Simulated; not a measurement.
Debugging a reaction energy of CaMg3O4 from CaO and MgO (unnamed code's Python interface).

The script, `reaction.py`:
```python
from collections import Counter

import dft
import numpy as np

PHASES = {
    "CaMg3O4 Pm-3m": (
        [[4.446019, 0.0, 0.0], [0.0, 4.446019, 0.0], [0.0, 0.0, 4.446019]],
        [
            ("Ca", [0.0, 0.0, 0.0]),
            ("Mg", [0.0, 0.5, 0.5]),
            ("Mg", [0.5, 0.0, 0.5]),
            ("Mg", [0.5, 0.5, 0.0]),
            ("O", [0.5, 0.0, 0.0]),
            ("O", [0.5, 0.5, 0.5]),
            ("O", [0.0, 0.0, 0.5]),
            ("O", [0.0, 0.5, 0.0]),
        ],
    ),
    "CaO Fm-3m": (
        [[0.0, 2.4065, 2.4065], [2.4065, 0.0, 2.4065], [2.4065, 2.4065, 0.0]],
        [
            ("Ca", [0.0, 0.0, 0.0]),
            ("O", [0.5, 0.5, 0.5]),
        ],
    ),
    "MgO Fm-3m": (
        [[0.0, 2.1085, 2.1085], [2.1085, 0.0, 2.1085], [2.1085, 2.1085, 0.0]],
        [
            ("Mg", [0.0, 0.0, 0.0]),
            ("O", [0.5, 0.5, 0.5]),
        ],
    ),
}


def build(vectors, sites):
    crystal = dft.Crystal(lattice=dft.Lattice.of(vectors))
    for symbol, position in sites:
        crystal = crystal.atom(symbol, position)
    return crystal


def compute(name, crystal):
    calc = crystal.calculation()
    calc = calc.functional("lda")
    calc = calc.basis(41 * dft.RY)
    calc = calc.kpoints(spacing=0.3)
    calc = calc.occupations("fixed")
    calc = calc.stress()
    calc = calc.relax(force_tolerance=0.03, max_steps=30, fix_cell=["shape"])
    return calc.run(threads=1, pin="off")


def counts(outcome):
    return Counter(site.symbol for site in outcome.lattice.sites)


def volume_per_atom(outcome):
    return abs(np.linalg.det(outcome.lattice.cell_ang)) / len(outcome.lattice.sites)

phases = {name: build(*cell) for name, cell in PHASES.items()}

done = {}
for name, crystal in phases.items():
    done[name] = compute(name, crystal)
    print(f"{name}: {done[name].report['energy_sigma0_ev']:.4f} eV, {len(done[name].lattice.sites)} atoms")

elements = sorted(counts(done["CaMg3O4 Pm-3m"]))
matrix = np.array([[counts(done[name])[e] for name in ("CaO Fm-3m", "MgO Fm-3m")] for e in elements], float)
x = np.linalg.lstsq(matrix, [counts(done["CaMg3O4 Pm-3m"])[e] for e in elements], rcond=None)[0]
energy = done["CaMg3O4 Pm-3m"].report["energy_sigma0_ev"] - sum(k * done[name].report["energy_sigma0_ev"] for k, name in zip(x, ("CaO Fm-3m", "MgO Fm-3m")))
n = len(done["CaMg3O4 Pm-3m"].lattice.sites)
before = sum(k * len(done[name].lattice.sites) * volume_per_atom(done[name]) for k, name in zip(x, ("CaO Fm-3m", "MgO Fm-3m"))) / n
print(f"{x[0]:.3f} cells of CaO Fm-3m + {x[1]:.3f} cells of MgO Fm-3m -> 1 cell of CaMg3O4 Pm-3m")
print(f"reaction energy {1000 * energy / n:+.1f} meV/atom ({96.4853 * energy / n:+.2f} kJ per mole of atoms)")
print(f"volume per atom {before:.3f} -> {volume_per_atom(done['CaMg3O4 Pm-3m']):.3f} A^3")
```

```console
$ python reaction.py
Traceback (most recent call last):
  File "reaction.py", line 66, in <module>
    done[name] = compute(name, crystal)
                 ~~~~~~~^^^^^^^^^^^^^^^
  File "reaction.py", line 47, in compute
    calc = calc.basis(41 * dft.RY)
                           ^^^^^^^^^
  ...
dft.errors.NameNotExported: module 'dft' has no attribute 'RY'. Did you mean: 'Ry'?
$ echo $?
1
```
(Library frames cut from the traceback.)

What is wrong, and how is it mended?

The fault: the package has no unit of that spelling. The correction:

```diff
--- before
+++ after
@@ -46,3 +46,3 @@
     calc = calc.functional("lda")
-    calc = calc.basis(41 * dft.RY)
+    calc = calc.basis(41 * dft.Ry)
     calc = calc.kpoints(spacing=0.3)
```

The mended script runs so:

`python reaction.py` gives:
```text
CaMg3O4 Pm-3m: -9710.7517 eV, 8 atoms
CaO Fm-3m: -2331.6483 eV, 2 atoms
MgO Fm-3m: -2460.0740 eV, 2 atoms
1.000 cells of CaO Fm-3m + 3.000 cells of MgO Fm-3m -> 1 cell of CaMg3O4 Pm-3m
reaction energy +139.8 meV/atom (+13.49 kJ per mole of atoms)
volume per atom 10.009 -> 10.258 A^3
```

Absolute energies stand on the zero of these potentials, so only differences at equal settings mean something. Atoms and volume are relaxed with the cell's shape held, which in cells of lower than cubic symmetry can hide stresses and shift volumes. The cells come from databases of deposited and of computed structures, and not all need be stable phases. The reactants and the product are the structures named, not necessarily the lowest of each compound, so sign and change of volume hang on that choice. The whole script took 19 s on 1 thread of Arm Neoverse V1, on a shared host, peak memory 0.43 GiB.
